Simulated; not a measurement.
# CHGaSi (triplet): B3LYP, r2SCANh, wB97M-V over a scan of the distance Ga2–Si3, cc-pVDZ, part 2 of 3

Gaussian basis; cc-pVDZ, all electrons in the functionals. The steps go on from the part before.

### Step 14. r2SCANh, 2.772 Å

Contents of in.yaml:

```yaml
crystal:
  periodic: [false, false, false]
  atoms:
    - {symbol: C, position_ang: [0.000000, -0.316122, 2.771335]}
    - {symbol: Ga, position_ang: [0.000000, -0.340545, 0.854372]}
    - {symbol: Si, position_ang: [0.000000, -0.434517, -1.916035]}
    - {symbol: H, position_ang: [0.000000, 1.091184, -1.709672]}
basis:
  gaussian: {orbitals: cc-pVDZ}
magnetization: {spin_polarized: true, initial_magnetization: 2}
hamiltonian: {xc: {name: r2SCANh}}
```

On the command line:

```
$ dft run in.yaml --threads 1 --pin off --events-out ev --progress --plain --max-ram 2393MiB
```

Standard output, shortened:

```text
Functional definition: r2SCANh
  name "r2SCANh"
  cite "Bursch, Neugebauer, Ehlert & Grimme, J. Chem. Phys. 156, 134105 (2022) doi:10.1063/5.0086040"
  cite "Furness, Kaplan, Ning, Perdew & Sun, J. Phys. Chem. Lett. 11, 8208 (2020) doi:10.1021/acs.jpclett.0c02405"
  cite "Furness, Kaplan, Ning, Perdew & Sun, J. Phys. Chem. Lett. 11, 9248 (2020) doi:10.1021/acs.jpclett.0c03077"
  parent r2scan
[...]
686 factors; integrals over basis functions are off by at most 1.3e-3 eV
[...]
mean field -61298.75732118 eV, -2252.6877817632 hartree, gradient 4.0e-6 eV, S^2 2.904096; 13 other end points of the search recorded, 0 dependent functions left out
reference -61298.75733259 eV, -2252.6877821828 hartree; 27, 25 occupied and 37, 39 virtual orbitals, 686 factors
Total energy: -61298.75733259 eV, -2252.6877821828 hartree
```

Run time: 1.8 min. Hardware: 1 thread of Arm Neoverse V2, shared host; peak memory 0.25 GiB.

From the report: ⟨S²⟩ of the determinant 2.904 (pure triplet: 2.00). The determinant is far from a pure spin state, so its energy mixes those of several spin states (harmless only where they are near-degenerate, as at dissociation).

### Step 15. r2SCANh, 3.264 Å

Contents of in.yaml:

```yaml
crystal:
  periodic: [false, false, false]
  atoms:
    - {symbol: C, position_ang: [0.000000, -0.307782, 3.017193]}
    - {symbol: Ga, position_ang: [0.000000, -0.332205, 1.100230]}
    - {symbol: Si, position_ang: [0.000000, -0.442857, -2.161893]}
    - {symbol: H, position_ang: [0.000000, 1.082844, -1.955530]}
basis:
  gaussian: {orbitals: cc-pVDZ}
magnetization: {spin_polarized: true, initial_magnetization: 2}
hamiltonian: {xc: {name: r2SCANh}}
```

Launched as before.

Standard output, shortened:

```text
Functional definition: r2SCANh
  name "r2SCANh"
  cite "Bursch, Neugebauer, Ehlert & Grimme, J. Chem. Phys. 156, 134105 (2022) doi:10.1063/5.0086040"
  cite "Furness, Kaplan, Ning, Perdew & Sun, J. Phys. Chem. Lett. 11, 8208 (2020) doi:10.1021/acs.jpclett.0c02405"
  cite "Furness, Kaplan, Ning, Perdew & Sun, J. Phys. Chem. Lett. 11, 9248 (2020) doi:10.1021/acs.jpclett.0c03077"
  parent r2scan
[...]
686 factors; integrals over basis functions are off by at most 1.3e-3 eV
[...]
mean field -61298.09457177 eV, -2252.6634261718 hartree, gradient 3.7e-6 eV, S^2 2.947838; 13 other end points of the search recorded, 0 dependent functions left out
reference -61298.09458368 eV, -2252.6634266094 hartree; 27, 25 occupied and 37, 39 virtual orbitals, 686 factors
Total energy: -61298.09458368 eV, -2252.6634266094 hartree
```

Wall time 74 s (1 thread of Arm Neoverse V2, shared host).

From the report: ⟨S²⟩ of the determinant 2.948 (pure triplet: 2.00). The determinant is far from a pure spin state, so its energy mixes those of several spin states (harmless only where they are near-degenerate, as at dissociation).

### Step 16. r2SCANh, 3.680 Å

Contents of in.yaml:

```yaml
crystal:
  periodic: [false, false, false]
  atoms:
    - {symbol: C, position_ang: [0.000000, -0.300731, 3.225074]}
    - {symbol: Ga, position_ang: [0.000000, -0.325154, 1.308111]}
    - {symbol: Si, position_ang: [0.000000, -0.449908, -2.369774]}
    - {symbol: H, position_ang: [0.000000, 1.075793, -2.163411]}
basis:
  gaussian: {orbitals: cc-pVDZ}
magnetization: {spin_polarized: true, initial_magnetization: 2}
hamiltonian: {xc: {name: r2SCANh}}
```

Launched as before.

Standard output, shortened:

```text
Functional definition: r2SCANh
  name "r2SCANh"
  cite "Bursch, Neugebauer, Ehlert & Grimme, J. Chem. Phys. 156, 134105 (2022) doi:10.1063/5.0086040"
  cite "Furness, Kaplan, Ning, Perdew & Sun, J. Phys. Chem. Lett. 11, 8208 (2020) doi:10.1021/acs.jpclett.0c02405"
  cite "Furness, Kaplan, Ning, Perdew & Sun, J. Phys. Chem. Lett. 11, 9248 (2020) doi:10.1021/acs.jpclett.0c03077"
  parent r2scan
[...]
686 factors; integrals over basis functions are off by at most 1.3e-3 eV
[...]
mean field -61297.78826733 eV, -2252.6521696911 hartree, gradient 9.3e-6 eV, S^2 2.986687; 13 other end points of the search recorded, 0 dependent functions left out
reference -61297.78827973 eV, -2252.6521701469 hartree; 27, 25 occupied and 37, 39 virtual orbitals, 686 factors
Total energy: -61297.78827973 eV, -2252.6521701469 hartree
```

Run time: 71 s. Hardware: 1 thread of Arm Neoverse V2, shared host.

From the report: ⟨S²⟩ of the determinant 2.987 (pure triplet: 2.00). The determinant is far from a pure spin state, so its energy mixes those of several spin states (harmless only where they are near-degenerate, as at dissociation).

### Step 17. r2SCANh, 4.374 Å

Contents of in.yaml:

```yaml
crystal:
  periodic: [false, false, false]
  atoms:
    - {symbol: C, position_ang: [0.000000, -0.288968, 3.571874]}
    - {symbol: Ga, position_ang: [0.000000, -0.313391, 1.654911]}
    - {symbol: Si, position_ang: [0.000000, -0.461671, -2.716574]}
    - {symbol: H, position_ang: [0.000000, 1.064030, -2.510211]}
basis:
  gaussian: {orbitals: cc-pVDZ}
magnetization: {spin_polarized: true, initial_magnetization: 2}
hamiltonian: {xc: {name: r2SCANh}}
```

The command is unchanged.

Standard output, shortened:

```text
Functional definition: r2SCANh
  name "r2SCANh"
  cite "Bursch, Neugebauer, Ehlert & Grimme, J. Chem. Phys. 156, 134105 (2022) doi:10.1063/5.0086040"
  cite "Furness, Kaplan, Ning, Perdew & Sun, J. Phys. Chem. Lett. 11, 8208 (2020) doi:10.1021/acs.jpclett.0c02405"
  cite "Furness, Kaplan, Ning, Perdew & Sun, J. Phys. Chem. Lett. 11, 9248 (2020) doi:10.1021/acs.jpclett.0c03077"
  parent r2scan
[...]
686 factors; integrals over basis functions are off by at most 1.3e-3 eV
[...]
mean field -61297.59352176 eV, -2252.6450129237 hartree, gradient 5.4e-6 eV, S^2 3.013499; 8 other end points of the search recorded, 0 dependent functions left out
reference -61297.59353487 eV, -2252.6450134053 hartree; 27, 25 occupied and 37, 39 virtual orbitals, 686 factors
Total energy: -61297.59353487 eV, -2252.6450134053 hartree
```

Run time: 47 s. Hardware: 1 thread of Arm Neoverse V2, shared host.

From the report: ⟨S²⟩ of the determinant 3.013 (pure triplet: 2.00). The determinant is far from a pure spin state, so its energy mixes those of several spin states (harmless only where they are near-degenerate, as at dissociation).

From 3.680 Å: +4.5 kcal/mol.

### Step 18. wB97M-V, 1.902 Å

Contents of in.yaml:

```yaml
crystal:
  periodic: [false, false, false]
  atoms:
    - {symbol: C, position_ang: [0.000000, 0.024827, 2.206349]}
    - {symbol: Ga, position_ang: [0.000000, 0.000404, 0.289386]}
    - {symbol: Si, position_ang: [0.000000, -0.064075, -1.611521]}
    - {symbol: H, position_ang: [0.000000, 1.461626, -1.405158]}
basis:
  gaussian: {orbitals: cc-pVDZ}
magnetization: {spin_polarized: true, initial_magnetization: 2}
hamiltonian: {xc: {name: wB97M-V}}
output: {orbitals: {seedname: orbitals}}
```

Launched as before.

Standard output, shortened:

```text
Functional definition: wB97M-V
  name "wB97M-V"
  cite "Mardirossian & Head-Gordon, J. Chem. Phys. 144, 214110 (2016) doi:10.1063/1.4952647"
  cite "Becke, J. Chem. Phys. 107, 8554 (1997) doi:10.1063/1.475007"
  cite "Vydrov & Van Voorhis, J. Chem. Phys. 133, 244103 (2010) doi:10.1063/1.3521275"
  # Of w^i u^j: cxij and so on, Table III.
[...]
  gx(w, u) = 1 - cx + cx01*u + cx10*w
[...]
685 factors; integrals over basis functions are off by at most 1.1e-3 eV
201 factors; integrals over basis functions are off by at most 8.1e-6 eV
[...]
mean field -61295.65116085 eV, -2252.5736324765 hartree, gradient 2.9e-5 eV, S^2 2.793491; 3 other end points of the search recorded, 0 dependent functions left out
reference -61295.65119770 eV, -2252.5736338307 hartree; 27, 25 occupied and 37, 39 virtual orbitals, 685 factors
Total energy: -61295.65119770 eV, -2252.5736338307 hartree
```

Run time: 35 s. Hardware: 1 thread of Arm Neoverse V2, shared host; peak memory 0.32 GiB.

From the report: ⟨S²⟩ of the determinant 2.793 (pure triplet: 2.00). The determinant is far from a pure spin state, so its energy mixes those of several spin states (harmless only where they are near-degenerate, as at dissociation).

### Step 19. wB97M-V, 2.136 Å

Contents of in.yaml:

```yaml
crystal:
  periodic: [false, false, false]
  atoms:
    - {symbol: C, position_ang: [0.000000, 0.026909, 2.267742]}
    - {symbol: Ga, position_ang: [0.000000, 0.002486, 0.350779]}
    - {symbol: Si, position_ang: [0.000000, -0.069925, -1.783994]}
    - {symbol: H, position_ang: [0.000000, 1.455776, -1.577631]}
basis:
  gaussian: {orbitals: cc-pVDZ}
magnetization: {spin_polarized: true, initial_magnetization: 2}
hamiltonian: {xc: {name: wB97M-V}}
output: {orbitals: {seedname: orbitals}}
```

Launched as before.

Standard output, shortened:

```text
Functional definition: wB97M-V
  name "wB97M-V"
  cite "Mardirossian & Head-Gordon, J. Chem. Phys. 144, 214110 (2016) doi:10.1063/1.4952647"
  cite "Becke, J. Chem. Phys. 107, 8554 (1997) doi:10.1063/1.475007"
  cite "Vydrov & Van Voorhis, J. Chem. Phys. 133, 244103 (2010) doi:10.1063/1.3521275"
  # Of w^i u^j: cxij and so on, Table III.
[...]
  gx(w, u) = 1 - cx + cx01*u + cx10*w
[...]
685 factors; integrals over basis functions are off by at most 1.2e-3 eV
202 factors; integrals over basis functions are off by at most 8.1e-6 eV
[...]
mean field -61296.52553439 eV, -2252.6057651115 hartree, gradient 8.5e-6 eV, S^2 2.004268; 3 other end points of the search recorded, 0 dependent functions left out
reference -61296.52557194 eV, -2252.6057664914 hartree; 27, 25 occupied and 37, 39 virtual orbitals, 685 factors
Total energy: -61296.52557194 eV, -2252.6057664914 hartree
```

Wall time 34 s (1 thread of Arm Neoverse V2, shared host); peak memory 0.3 GiB.

From the report: ⟨S²⟩ of the determinant 2.004 (pure triplet: 2.00).

### Step 20. wB97M-V, 2.325 Å

Contents of in.yaml:

```yaml
crystal:
  periodic: [false, false, false]
  atoms:
    - {symbol: C, position_ang: [0.000000, 0.028596, 2.317470]}
    - {symbol: Ga, position_ang: [0.000000, 0.004173, 0.400507]}
    - {symbol: Si, position_ang: [0.000000, -0.074664, -1.923698]}
    - {symbol: H, position_ang: [0.000000, 1.451037, -1.717335]}
basis:
  gaussian: {orbitals: cc-pVDZ}
magnetization: {spin_polarized: true, initial_magnetization: 2}
hamiltonian: {xc: {name: wB97M-V}}
output: {forces: true, orbitals: {seedname: orbitals}}
```

Launched as before.

Standard output:

```text
Functional definition: wB97M-V
  name "wB97M-V"
  cite "Mardirossian & Head-Gordon, J. Chem. Phys. 144, 214110 (2016) doi:10.1063/1.4952647"
  cite "Becke, J. Chem. Phys. 107, 8554 (1997) doi:10.1063/1.475007"
  cite "Vydrov & Van Voorhis, J. Chem. Phys. 133, 244103 (2010) doi:10.1063/1.3521275"
  # Of w^i u^j: cxij and so on, Table III.
  parameter omega = 0.3/bohr
  parameter cx = 0.15
  parameter cx01 = 1.007
  parameter cx10 = 0.259
  parameter css00 = 0.443
  parameter css04 = -1.437
  parameter css10 = -4.535
  parameter css20 = -3.390
  parameter css43 = 4.278
  parameter cos00 = 1.000
  parameter cos10 = 1.358
  parameter cos20 = 2.924
  parameter cos21 = -8.812
  parameter cos60 = -1.390
  parameter cos61 = 9.142
  parameter b = 6.0
  parameter c = 0.01
  gx(w, u) = 1 - cx + cx01*u + cx10*w
  gss(w, u) = css00 + css04*u^4 + css10*w + css20*w^2 + css43*w^4*u^3
  gos(w, u) = cos00 + cos10*w + (cos20 + cos21*u)*w^2 + (cos60 + cos61*u)*w^6
  exchange = spin_sum(e_x_unif_sr(omega)*gx(b97_w, b97_u_x)) + cx*exact_x_sr(omega) + exact_x_lr(omega)
  correlation = spin_sum(e_c_pw_mod_same_spin*gss(b97_w, b97_u_same))
      + integral(e_c_pw_mod_opposite_spin*gos(b97_w_opposite, b97_u_opposite)) + vv10(b, c)
685 factors; integrals over basis functions are off by at most 1.2e-3 eV
202 factors; integrals over basis functions are off by at most 8.7e-6 eV
mean field evaluation 1: about -61294.1417 eV, gradient 1.9e1 eV
mean field evaluation 2: about -61291.2407 eV, gradient 2.7e1 eV
mean field evaluation 4: about -61296.8882 eV, gradient 7.3e-1 eV
mean field evaluation 8: about -61296.9275 eV, gradient 1.6e-1 eV
mean field evaluation 16: about -61296.9307 eV, gradient 1.1e-2 eV
mean field evaluation 32: about -61296.9307 eV, gradient 4.0e-5 eV
mean field evaluation 64: about -61295.8088 eV, gradient 3.9e0 eV
mean field -61297.23123915 eV, -2252.6316992832 hartree, gradient 1.7e-6 eV, S^2 2.850733; 5 other end points of the search recorded, 0 dependent functions left out
the calculation of the forces begins
reference -61297.23127661 eV, -2252.6317006597 hartree; 27, 25 occupied and 37, 39 virtual orbitals, 685 factors
Total energy: -61297.23127661 eV, -2252.6317006597 hartree
Atom 0 at     0.000000     0.028596     2.317470 Å, force     0.000000     0.011182     0.215687 eV/Å
Atom 1 at     0.000000     0.004173     0.400507 Å, force     0.000000    -0.007700    -0.100474 eV/Å
Atom 2 at     0.000000    -0.074664    -1.923698 Å, force    -0.000000    -0.106868    -0.139146 eV/Å
Atom 3 at     0.000000     1.451037    -1.717335 Å, force     0.000000     0.103386     0.023933 eV/Å
Dipole moment:    -0.000000     0.004570    -0.060292 e Å
```

Wall time 49 s (1 thread of Arm Neoverse V2, shared host); peak memory 0.3 GiB.

From the report: ⟨S²⟩ of the determinant 2.851 (pure triplet: 2.00). The determinant is far from a pure spin state, so its energy mixes those of several spin states (harmless only where they are near-degenerate, as at dissociation).

### Step 21. wB97M-V, 2.524 Å

Contents of in.yaml:

```yaml
crystal:
  periodic: [false, false, false]
  atoms:
    - {symbol: C, position_ang: [0.000000, 0.030362, 2.369538]}
    - {symbol: Ga, position_ang: [0.000000, 0.005939, 0.452575]}
    - {symbol: Si, position_ang: [0.000000, -0.079626, -2.069974]}
    - {symbol: H, position_ang: [0.000000, 1.446075, -1.863611]}
basis:
  gaussian: {orbitals: cc-pVDZ}
magnetization: {spin_polarized: true, initial_magnetization: 2}
hamiltonian: {xc: {name: wB97M-V}}
output: {orbitals: {seedname: orbitals}}
```

The command is unchanged.

Standard output, shortened:

```text
Functional definition: wB97M-V
  name "wB97M-V"
  cite "Mardirossian & Head-Gordon, J. Chem. Phys. 144, 214110 (2016) doi:10.1063/1.4952647"
  cite "Becke, J. Chem. Phys. 107, 8554 (1997) doi:10.1063/1.475007"
  cite "Vydrov & Van Voorhis, J. Chem. Phys. 133, 244103 (2010) doi:10.1063/1.3521275"
  # Of w^i u^j: cxij and so on, Table III.
[...]
  gx(w, u) = 1 - cx + cx01*u + cx10*w
[...]
686 factors; integrals over basis functions are off by at most 1.2e-3 eV
202 factors; integrals over basis functions are off by at most 9.8e-6 eV
[...]
mean field -61296.99018150 eV, -2252.6228405780 hartree, gradient 1.5e-5 eV, S^2 2.014603; 5 other end points of the search recorded, 0 dependent functions left out
reference -61296.99021983 eV, -2252.6228419866 hartree; 27, 25 occupied and 37, 39 virtual orbitals, 686 factors
Total energy: -61296.99021983 eV, -2252.6228419866 hartree
```

It took 31 s on 1 thread of Arm Neoverse V2, shared host; peak memory 0.3 GiB.

From the report: ⟨S²⟩ of the determinant 2.015 (pure triplet: 2.00).

### Step 22. wB97M-V, 2.772 Å

Contents of in.yaml:

```yaml
crystal:
  periodic: [false, false, false]
  atoms:
    - {symbol: C, position_ang: [0.000000, -0.316122, 2.771335]}
    - {symbol: Ga, position_ang: [0.000000, -0.340545, 0.854372]}
    - {symbol: Si, position_ang: [0.000000, -0.434517, -1.916035]}
    - {symbol: H, position_ang: [0.000000, 1.091184, -1.709672]}
basis:
  gaussian: {orbitals: cc-pVDZ}
magnetization: {spin_polarized: true, initial_magnetization: 2}
hamiltonian: {xc: {name: wB97M-V}}
output: {orbitals: {seedname: orbitals}}
```

The command is unchanged.

Standard output, shortened:

```text
Functional definition: wB97M-V
  name "wB97M-V"
  cite "Mardirossian & Head-Gordon, J. Chem. Phys. 144, 214110 (2016) doi:10.1063/1.4952647"
  cite "Becke, J. Chem. Phys. 107, 8554 (1997) doi:10.1063/1.475007"
  cite "Vydrov & Van Voorhis, J. Chem. Phys. 133, 244103 (2010) doi:10.1063/1.3521275"
  # Of w^i u^j: cxij and so on, Table III.
[...]
  gx(w, u) = 1 - cx + cx01*u + cx10*w
[...]
686 factors; integrals over basis functions are off by at most 1.3e-3 eV
203 factors; integrals over basis functions are off by at most 1.2e-5 eV
[...]
mean field -61296.80104298 eV, -2252.6158898655 hartree, gradient 6.9e-6 eV, S^2 2.049384; 4 other end points of the search recorded, 0 dependent functions left out
reference -61296.80108190 eV, -2252.6158912959 hartree; 27, 25 occupied and 37, 39 virtual orbitals, 686 factors
Total energy: -61296.80108190 eV, -2252.6158912959 hartree
```

Run time: 30 s. Hardware: 1 thread of Arm Neoverse V2, shared host; peak memory 0.3 GiB.

From the report: ⟨S²⟩ of the determinant 2.049 (pure triplet: 2.00).

### Step 23. wB97M-V, 3.264 Å

Contents of in.yaml:

```yaml
crystal:
  periodic: [false, false, false]
  atoms:
    - {symbol: C, position_ang: [0.000000, -0.307782, 3.017193]}
    - {symbol: Ga, position_ang: [0.000000, -0.332205, 1.100230]}
    - {symbol: Si, position_ang: [0.000000, -0.442857, -2.161893]}
    - {symbol: H, position_ang: [0.000000, 1.082844, -1.955530]}
basis:
  gaussian: {orbitals: cc-pVDZ}
magnetization: {spin_polarized: true, initial_magnetization: 2}
hamiltonian: {xc: {name: wB97M-V}}
output: {forces: true, orbitals: {seedname: orbitals}}
```

The command is unchanged.

Standard output:

```text
Functional definition: wB97M-V
  name "wB97M-V"
  cite "Mardirossian & Head-Gordon, J. Chem. Phys. 144, 214110 (2016) doi:10.1063/1.4952647"
  cite "Becke, J. Chem. Phys. 107, 8554 (1997) doi:10.1063/1.475007"
  cite "Vydrov & Van Voorhis, J. Chem. Phys. 133, 244103 (2010) doi:10.1063/1.3521275"
  # Of w^i u^j: cxij and so on, Table III.
  parameter omega = 0.3/bohr
  parameter cx = 0.15
  parameter cx01 = 1.007
  parameter cx10 = 0.259
  parameter css00 = 0.443
  parameter css04 = -1.437
  parameter css10 = -4.535
  parameter css20 = -3.390
  parameter css43 = 4.278
  parameter cos00 = 1.000
  parameter cos10 = 1.358
  parameter cos20 = 2.924
  parameter cos21 = -8.812
  parameter cos60 = -1.390
  parameter cos61 = 9.142
  parameter b = 6.0
  parameter c = 0.01
  gx(w, u) = 1 - cx + cx01*u + cx10*w
  gss(w, u) = css00 + css04*u^4 + css10*w + css20*w^2 + css43*w^4*u^3
  gos(w, u) = cos00 + cos10*w + (cos20 + cos21*u)*w^2 + (cos60 + cos61*u)*w^6
  exchange = spin_sum(e_x_unif_sr(omega)*gx(b97_w, b97_u_x)) + cx*exact_x_sr(omega) + exact_x_lr(omega)
  correlation = spin_sum(e_c_pw_mod_same_spin*gss(b97_w, b97_u_same))
      + integral(e_c_pw_mod_opposite_spin*gos(b97_w_opposite, b97_u_opposite)) + vv10(b, c)
686 factors; integrals over basis functions are off by at most 1.3e-3 eV
202 factors; integrals over basis functions are off by at most 1.6e-5 eV
mean field evaluation 1: about -61287.3866 eV, gradient 3.0e1 eV
mean field evaluation 2: about -61223.8120 eV, gradient 7.5e1 eV
mean field evaluation 4: about -61294.9078 eV, gradient 4.0e0 eV
mean field evaluation 8: about -61295.3545 eV, gradient 9.4e-1 eV
mean field evaluation 16: about -61296.3050 eV, gradient 6.9e-1 eV
mean field evaluation 32: about -61295.7804 eV, gradient 8.3e0 eV
mean field evaluation 64: about -61295.2938 eV, gradient 1.0e0 eV
mean field -61296.34270428 eV, -2252.5990462289 hartree, gradient 2.0e-7 eV, S^2 2.993124; 3 other end points of the search recorded, 0 dependent functions left out
the calculation of the forces begins
reference -61296.34274359 eV, -2252.5990476737 hartree; 27, 25 occupied and 37, 39 virtual orbitals, 686 factors
Total energy: -61296.34274359 eV, -2252.5990476737 hartree
Atom 0 at     0.000000    -0.307782     3.017193 Å, force    -0.000000     0.015683     1.068864 eV/Å
Atom 1 at     0.000000    -0.332205     1.100230 Å, force     0.000000    -0.035675    -1.744133 eV/Å
Atom 2 at     0.000000    -0.442857    -2.161893 Å, force     0.000000    -0.007792     0.662686 eV/Å
Atom 3 at     0.000000     1.082844    -1.955530 Å, force    -0.000000     0.027784     0.012583 eV/Å
Dipole moment:     0.000000     0.023029    -0.051574 e Å
```

Wall time 52 s (1 thread of Arm Neoverse V2, shared host); peak memory 0.32 GiB.

From the report: ⟨S²⟩ of the determinant 2.993 (pure triplet: 2.00). The determinant is far from a pure spin state, so its energy mixes those of several spin states (harmless only where they are near-degenerate, as at dissociation).

(Part 2 of 3 ends here.)
